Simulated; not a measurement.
# ThSi2: how the settings move a relaxation

Aim: see which settings change the result for ThSi2, by how much, and at what cost.

Program: an electronic-structure code. Level of theory: reference: DFT, PBEsol, PAW with the program's default frozen-core files, scalar-relativistic; relaxation of atoms. These are calculated values, not measurements.

## Step 1: The structure to begin with

Symmetry: P6/mmm, No. 191, hexagonal system. The conventional cell has a = 3.985 Å, b = 3.985 Å, c = 4.220 Å, α = 90.00°, β = 90.00°, γ = 120.00°. Th (site symmetry 6/mmm) has 12 Si at 3.12 Å as nearest neighbours. Si (site symmetry -6m2) is surrounded by 3 Si at 2.30 Å and 6 Th at 3.12 Å.

Structure file:

```
CELL_PARAMETERS angstrom
3.98500 0.00000 0.00000
-1.99250 3.45111 0.00000
0.00000 0.00000 4.22000
ATOMIC_POSITIONS crystal
Th 0.00000 0.00000 0.00000
Si 0.33333 0.66667 0.50000
Si 0.66667 0.33333 0.50000
```

## Step 2: Reference

Contents of input.yaml:

```yaml
crystal:
  lattice:
    - [3.98500000001, 0.0, 0.0]
    - [-1.9925, 3.45111123409, 0.0]
    - [0.0, 0.0, 4.22]
  atoms:
    - { symbol: Th, position: [0.0, 0.0, 0.0] }
    - { symbol: Si, position: [0.333333333333, 0.666666666667, 0.5] }
    - { symbol: Si, position: [0.666666666667, 0.333333333333, 0.5] }
kpoints:
  mp_grid: { grid: [10, 10, 8] }
scf:
  occupations: { method: fermi_dirac, width: 0.1 }
hamiltonian:
  xc: pbesol
  pseudopotentials: { kind: paw }
relax:
  f_tol: 0.002
  max_steps: 80
output:
  forces: true
  stress: true
  write_density: true
  write_potential: true
  elf: true
  volumetric_format: npy
```

Run with:

```console
> dft run input.yaml --threads 2 --pin off --max-ram 6144MiB --backend cpu --events-out ev --progress --plain --runs-dir out
```

Excerpt of the output:

```text
[...]
Basis set: ecut = 420 eV, 1143 PW (Γ), exchange–correlation on 54×54×60 points (8 copies of the dense FFT grid, shifted against one another)
[...]
k-points: 70 of 800
[...]
SCF iter   1: F=—  HF=-14301.126697 eV  |F-HF|=—  |Δ(HF+E_count)|=         —  Δρ=3.73e-3  dr2=9.67e-3  ethr=1.77e-3  ⟨swp⟩=5.0  Hψ=12206  notcnv=0
[...]
preconditioner: auto → none  [metal: Δε(μ)=0.059 eV  Ē_g=11.166 eV  σ=0.100 eV  W_gap=0.15  n_scr=8 (ndim 8)  ℏωp=20.7 eV  f_vac=0.000  D(μ)=1.42/eV (n_scr^D=8)  sad-step TF]
SCF iter   2: F=—  HF=-14301.124790 eV  |F-HF|=—  |Δ(HF+E_count)|=   1.91e-3  Δρ=2.10e-3  dr2=2.98e-3  ethr=4.84e-5  ⟨swp⟩=1.0  Hψ=1820  notcnv=0
[...]
SCF iter   7: F=—  HF=-14301.124017 eV  |F-HF|=—  |Δ(HF+E_count)|=   3.34e-7  Δρ=1.42e-5  dr2=2.32e-7  ethr=7.46e-9  ⟨swp⟩=2.2  Hψ=1630  notcnv=0
SCF iter   8: F=-14301.124017 eV  HF=-14301.124017 eV  |F-HF|=2.02e-10  |Δ(HF+E_count)|=   5.97e-8  Δρ=8.65e-7  dr2=3.80e-10  ethr=5.00e-10  ⟨swp⟩=8.7  Hψ=6609  notcnv=0
[...]
relax step   1: F+E_penalty+E_count = -14301.12401731 eV  Δ(F+E_penalty+E_count) = +0.000e0 eV  max|allowed force component| = 1.234e-16 eV/Å  Δτ_max = 0.0000 Å  (8 SCF iters, accepted)
[...]
SCF converged after 8 iterations
Free energy (F): -14301.124017 eV
[...]
E sigma→0 (E₀):  -14301.099513 eV
[...]
Fermi energy:    14.001511 eV
[...]
  P = ⅓ Tr σ = 3.7097 GPa (37.097 kbar)
[...]
--- Relaxed structure (1 steps of the walk, 1 accepted, 0 SCFs on fresh bases) ---
[...]
```

It took 1.9 s on 2 threads of Intel Xeon 6975P-C (Granite Rapids), shared host; peak memory 0.44 GiB.

## Step 3: A further run, with the input changed

Contents of input.yaml:

```yaml
crystal:
  lattice:
    - [3.98500000001, 0.0, 0.0]
    - [-1.9925, 3.45111123409, 0.0]
    - [0.0, 0.0, 4.22]
  atoms:
    - { symbol: Th, position: [0.0, 0.0, 0.0], spin: 2.0 }
    - { symbol: Si, position: [0.333333333333, 0.666666666667, 0.5], spin: 2.0 }
    - { symbol: Si, position: [0.666666666667, 0.333333333333, 0.5], spin: 1.0 }
kpoints:
  mp_grid: { grid: [10, 10, 8] }
scf:
  occupations: { method: fermi_dirac, width: 0.1 }
  convergence: { dr2_threshold: 0.0001 }
hamiltonian:
  xc: pbesol
  pseudopotentials: { kind: paw }
relax:
  f_tol: 0.002
  max_steps: 80
output:
  forces: true
  stress: true
basis:
  ecutwfc: "700 eV"
magnetization:
  spin_polarized: true
```

Run with:

```console
> dft run input.yaml --threads 2 --pin off --max-ram 6144MiB --backend cpu --events-out ev --progress --plain --runs-dir out
```

The log of the run:

```text
Warning: scf.convergence.dr2_threshold = 1e-4 eV is looser than this run's default, which is 1e-7 eV or tighter. The error in the forces grows as the threshold's square root, so leave the key out unless less accurate forces are enough
Warning: output.stress: scf.convergence.dr2_threshold = 1e-4 eV is looser than the 3e-10 eV advised for a printed stress (1e-10 eV for each atom of the cell: 3). What an SCF threshold leaves in a stress goes as its square root, and in the free energy as the threshold itself, and one threshold admits the most on a small cell: of the crystals measured, under no hybrid functional and no lock of the moments, on runs that ended without the residual-converged pass, on stresses that held no estimate of that error, the worst erred by over 100 MPa in a component at 1e-7 eV an atom and by under 5 at 1e-10. Every solve of this run answers to scf.convergence.dr2_threshold, and the tensor of one is reported: a single SCF on the reported geometry and on this run's grids (its basis.xc_grid and basis.ecutrho_ratio typed), with scf.convergence.dr2_threshold at 3e-10 eV or tighter, prints it and tightens no other solve. Else set scf.convergence.dr2_threshold to 3e-10 eV or tighter. The threshold is an SCF's pass mark: one that does not reach it within its budget of iterations ends unconverged, or closes short of it on a stop that the run arms, and scf.convergence.dr2_threshold's page says what that costs each kind of run
Engine: dft
Pseudopotentials: kind: paw
Pseudopotential: Th, paw, valence charge 12, recommended cutoff 420 eV (normal), Th.paw
Pseudopotential: Si, paw, valence charge 4, recommended cutoff 420 eV (normal), Si.paw
Functional definition: PBEsol
  exchange = pbesol_x
  correlation = pbesol_c
Crystal: 3 atoms, lattice volume = 58.036 Å³
Basis set: ecut = 700 eV, 2485 PW (Γ), exchange–correlation on 72×72×80 points (8 copies of the dense FFT grid, shifted against one another)
Bands: 17, of which v1, the nominal top of the filled ones, is band 10 counted from 1 (9 counted from 0)
Symmetry: 12 space group operations
Space group: P-6m2 (ITA 187), of the structure as read, at distance tolerance 3.9e-5 Å
Magnetic group: BNS 187.209 (UNI 1439), of the structure as read, at distance tolerance 3.9e-5 Å
k-points: 70 of 800 (time reversal used)
Non-local potential: Th, projectors of the file, l = 0: 3, l = 1: 2, l = 2: 2, l = 3: 3
Non-local potential: Si, projectors of the file, l = 0: 2, l = 1: 2, l = 2: 2
PAW form: soft (Blöchl's): semilocal exchange-correlation on the pseudo side does not see the compensation charge
PAW frozen core: Th, regenerated for the run's functional, and the local potential with it (the file was generated under x = pbe(κ = 0.804, μ = 0.2195149727645171), c = pbe(β = 0.06672455060314922))
PAW frozen core: Si, regenerated for the run's functional, and the local potential with it (the file was generated under x = pbe(κ = 0.804, μ = 0.2195149727645171), c = pbe(β = 0.06672455060314922))
PAW one-centre angular grid: Th, 590 points (default); XC on 64 Gauss nodes
PAW one-centre angular grid: Si, 110 points (default); XC on 64 Gauss nodes
Initial density: superposition of atomic densities (chi_scale 0.1, normalization cell, long waves kept (reshape's long-wave potential 0.00 eV rms))
Starting moments: Σ|m| = 5 μB on 3 of 3 sites
Initial wavefunctions: pseudopotential atomic-orbital guess
Functional: x = pbesol(κ = 0.804, μ = 0.12345679012345678), c = pbesol(β = 0.046)
iter 1 solved again at ethr=1.87e-3 eV; its pass at ethr=3.10e-3 eV (dr2=3.74e-1 eV) is discarded
SCF iter   1: F=—  HF=-14294.965278 eV  |F-HF|=—  |Δ(HF+E_count)|=         —  Δρ=3.59e-2 (↑3.59e-2 ↓3.46e-2)  dr2=3.78e-1  dr2_m=5.86e-1  M=1.383 μB ∫|m|=1.383 μB  β_m=0.30  ethr=1.87e-3  ⟨swp⟩=1.0  Hψ=15662  notcnv=0
Mixer restart at iter 1: flushing history
preconditioner: auto → none  [metal: Δε(μ)=0.002 eV  Ē_g=10.997 eV  σ=0.100 eV  W_gap=0.00  n_scr=8 (ndim 8)  ℏωp=20.7 eV  f_vac=0.000  D(μ)=2.04/eV (n_scr^D=20)  sad-step TF]
SCF iter   2: F=—  HF=-14297.581220 eV  |F-HF|=—  |Δ(HF+E_count)|=    2.62e0  Δρ=2.83e-2 (↑2.83e-2 ↓2.78e-2)  dr2=2.72e-1  dr2_m=3.70e-1  M=1.026 μB ∫|m|=1.026 μB  β_m=0.56  ethr=1.87e-3  ⟨swp⟩=2.1  Hψ=3200  notcnv=0
SCF iter   3: F=—  HF=-14301.083942 eV  |F-HF|=—  |Δ(HF+E_count)|=         —  Δρ=5.66e-3 (↑5.66e-3 ↓4.66e-3)  dr2=1.40e-1  dr2_m=4.45e-3  M=0.073 μB ∫|m|=0.079 μB  β_m=0.65  ethr=1.36e-3  ⟨swp⟩=3.7  Hψ=5924  notcnv=0
Mixer restart at iter 3: flushing history
SCF iter   4: F=—  HF=-14301.147570 eV  |F-HF|=—  |Δ(HF+E_count)|=   6.36e-2  Δρ=4.25e-3 (↑3.88e-3 ↓4.25e-3)  dr2=1.21e-1  dr2_m=1.06e-3  M=0.036 μB ∫|m|=0.040 μB  β_m=0.50  ethr=6.99e-4  ⟨swp⟩=3.3  Hψ=6153  notcnv=0
SCF iter   5: F=—  HF=-14301.120406 eV  |F-HF|=—  |Δ(HF+E_count)|=   2.72e-2  Δρ=1.37e-3 (↑1.37e-3 ↓1.32e-3)  dr2=3.93e-4  dr2_m=8.70e-4  M=0.033 μB ∫|m|=0.036 μB  β_m=0.75  ethr=6.06e-4  ⟨swp⟩=2.8  Hψ=4555  notcnv=0
SCF iter   6: F=—  HF=-14301.126293 eV  |F-HF|=—  |Δ(HF+E_count)|=   5.89e-3  Δρ=2.78e-4 (↑2.78e-4 ↓2.13e-4)  dr2=1.03e-4  dr2_m=2.10e-5  M=0.005 μB ∫|m|=0.007 μB  β_m=0.70  ethr=1.96e-6  ⟨swp⟩=2.0  Hψ=4335  notcnv=0
SCF iter   7: F=—  HF=-14301.126416 eV  |F-HF|=—  |Δ(HF+E_count)|=   1.24e-4  Δρ=8.69e-5 (↑5.78e-5 ↓8.69e-5)  dr2=6.43e-6  dr2_m=1.75e-6  M=0.001 μB ∫|m|=0.002 μB  β_m=0.73  ethr=5.13e-7  ⟨swp⟩=2.4  Hψ=3768  notcnv=0
SCF iter   8: F=—  HF=-14301.126444 eV  |F-HF|=—  |Δ(HF+E_count)|=   2.80e-5  Δρ=2.20e-5 (↑2.20e-5 ↓2.05e-5)  dr2=3.26e-7  dr2_m=1.66e-7  M=0.000 μB ∫|m|=0.001 μB  β_m=0.75  ethr=3.22e-8  ⟨swp⟩=2.3  Hψ=3872  notcnv=0
SCF iter   9: F=—  HF=-14301.126447 eV  |F-HF|=—  |Δ(HF+E_count)|=   2.92e-6  Δρ=4.63e-6 (↑4.63e-6 ↓3.75e-6)  dr2=8.68e-9  dr2_m=7.28e-9  M=0.000 μB ∫|m|=0.000 μB  β_m=0.87  ethr=1.63e-9  ⟨swp⟩=2.0  Hψ=3939  notcnv=0
SCF iter  10: F=—  HF=-14301.126447 eV  |F-HF|=—  |Δ(HF+E_count)|=   7.13e-8  Δρ=1.31e-6 (↑9.79e-7 ↓1.31e-6)  dr2=4.53e-9  dr2_m=2.13e-10  M=-0.000 μB ∫|m|=0.000 μB  β_m=0.76  ethr=4.34e-11  ⟨swp⟩=2.2  Hψ=3889  notcnv=0
SCF iter  11: F=—  HF=-14301.126447 eV  |F-HF|=—  |Δ(HF+E_count)|=   1.54e-9  Δρ=3.05e-7 (↑3.05e-7 ↓2.51e-7)  dr2=1.92e-10  dr2_m=1.51e-11  M=-0.000 μB ∫|m|=0.000 μB  β_m=0.69  ethr=2.26e-11  ⟨swp⟩=2.7  Hψ=4004  notcnv=0
SCF iter  12: F=-14301.126447 eV  HF=-14301.126447 eV  |F-HF|=0.00e0  |Δ(HF+E_count)|=  8.91e-11  Δρ=6.82e-8 (↑6.82e-8 ↓6.57e-8)  dr2=1.66e-12  dr2_m=1.92e-12  M=0.000 μB ∫|m|=0.000 μB  ethr=1.00e-12  ⟨swp⟩=1.0  Hψ=6449  notcnv=0
WARN: the starting moments were not kept: the SCF closed with an absolute magnetisation of 1.8e-6 μB, where they sum to 5 μB in size (3 sites). That is at most 0.1 of that sum. Measured as dr2_m measures the in/out step, that magnetisation stands 1.9e-13 eV from none, at or under the dr2_threshold of 1.0e-4 eV: it is no larger than a step whose dr2_m would equal this threshold. The system may hold no moment; this SCF shows only that its start led to no more than that. To try another start: raise the starting moments (crystal.atoms[].spin, magnetization.per_species, magnetization.initial_magnetization, or on a non-collinear deck that types none of these the spinor_matrix: blocks that start its atoms; where the total moment is fixed, keep their sum and leave initial_magnetization as it is; typed ones take the place of any that the run laid by itself, positive ones on a crystal's lanthanoids without a Hubbard term where scf.initial_density.shell_occupations: [] is typed) or, if the notice of its spin-set hold's release reads "site moments contracting" or "site moments show no strong build", lengthen the hold (scf.mixing.spin_hold: { on: { confirm: 4 } }). Each may lead to a state that holds a moment. A second SCF, from the converged charge density, with the starting moments and any scf.initial_density.shell_occupations laid on it anew, would have followed, and was not run: the deck does not ask for one (magnetization.retry_lost_moments is false, the default). To let it run, set magnetization.retry_lost_moments: true and run the deck again, where that key's refused combinations let it; where memory then withholds it, that run's warning says so.
SCF 1 converged in 12 iterations: F = -14301.126447 eV  dr2 = 1.66e-12
relax step   1: F+E_penalty+E_count = -14301.12644737 eV  Δ(F+E_penalty+E_count) = +0.000e0 eV  max|allowed force component| = 1.234e-16 eV/Å  Δτ_max = 0.0000 Å  (12 SCF iters, accepted)
SCF converged after 12 iterations
Magnetization: 0.0000 μB (10.0000 up, 10.0000 down)
Absolute magnetization: 0.0000 μB (∫|ρ↑−ρ↓|, with the PAW one-centre terms)
Spin contamination: 0.0000 ħ² per cell (⟨S²⟩ above its minimum at these occupations)
Per-site moments (μB) at R_I (Å): [(4.3511172277593616e-7, 1.287734115548843), (-3.28226488354506e-7, 0.9490555893747015), (-2.077661004030783e-7, 0.9490555893747015)]
Free energy (F): -14301.126447 eV
Harris-Foulkes:  -14301.126447 eV  (|F-HF|=0.00e0)
Internal energy: -14301.077435 eV  (E = F + TS)
E sigma→0 (E₀):  -14301.101941 eV
Entropy (-TS):   -0.049012 eV (-16.337 meV/atom)
Fermi energy:    14.000992 eV
--- Per-component energies (eV) ---
  E_band       = 40.668679
  E_kinetic    = 314.205452
  E_local      = -335.871381  (includes V_loc(G=0)·N_el)
  E_nonlocal   = 213.054906
  E_hartree    = 89.767653
  E_xc         = -499.447141
  E_vxc        = -276.906265  (∫ρ·V_xc dr)
  E_paw        = -12872.623062  (= ΣΔE_a)
  E_vpaw       = -53.349352  (= ΣTr[D̂ρ^β])
  E_aug_tail   = 0.000002  (compensation charges beyond the density's cutoff)
  E_ewald      = -1210.364314
  E_core_change = 0.200450  (= ΣΔE_core)
  E_smearing   = -0.049012  (= −TS)
  E_closure    = 0.000000  (closes the sum)
  Σ components = -14301.126447   (vs F -14301.126447, Δ=0.00e0)
--- Forces (eV/Å), atoms counted from 1 ---
  atom   1  Th     0.00000000    -0.00000000     0.00000000
  atom   2  Si    -0.00000000     0.00000000     0.00000000
  atom   3  Si     0.00000000    -0.00000000     0.00000000
  max |Σ_I F_I| component: 7.40e-17 eV/Å
--- Stress (GPa, compression-positive) ---
        5.748315       0.000000       0.000000
        0.000000       5.748315      -0.000000
        0.000000      -0.000000      -0.403275
  P = ⅓ Tr σ = 3.6978 GPa (36.978 kbar)
--- Relaxed structure (1 steps of the walk, 1 accepted, 0 SCFs on fresh bases) ---
  F+E_penalty+E_count = -14301.12644737 eV   max|allowed force component| = 1.234e-16 eV/Å
  atoms:
    - { symbol: Th, position: [0.0, 0.0, 0.0] }
    - { symbol: Si, position: [0.3333333333333333, 0.6666666666666666, 0.49999999999999994] }
    - { symbol: Si, position: [0.6666666666666666, 0.33333333333333337, 0.49999999999999994] }
```

Wall time 9.6 s (2 threads of Intel Xeon 6975P-C (Granite Rapids), shared host); peak memory 0.63 GiB.

## Step 4: Can this result be trusted?

This run ends as converged, with warnings (force scf threshold loose, seeded moment not kept, stress scf threshold loose). Its log warns: «scf.convergence.dr2_threshold = 1e-4 eV is looser than this run's default, which is 1e-7 eV or tighter. The error in the forces grows as the threshold's square root ...»

The threshold asked is loose, but the program put off the close and ended at dr2 = 1.7e-12, so little accuracy was lost here.

The way back: delete scf.convergence.dr2_threshold (the default then holds).

Changing the spin polarisation, convergence setting and cutoff moves the energy by -0.8 meV/atom.

## Step 5: Comparison

| run | ending | energy change | pressure (GPa) | gap (eV) | force (eV/Å) | cycles | time |
| --- | --- | --- | --- | --- | --- | --- | --- |
| reference | converged | 0 | 3.7 | 0.00 | 0.00 | 8 | 1.9 s |
| 1: starting moments, dr2_threshold 0.0001, ecutwfc 700 eV, spin_polarized true | converged | -0.8 meV/atom | 3.7 | 0.00 | 0.00 | 12 | 9.6 s |

Times don't compare one to one where runs were asked for different outputs or read a saved state (see the inputs); cycles may leave out searches for a lower state.

Changing the spin polarisation, convergence setting and cutoff moves the energy by -0.8 meV/atom. Symmetry fixes the atoms and the cell is held, so no setting can move this relaxation. 
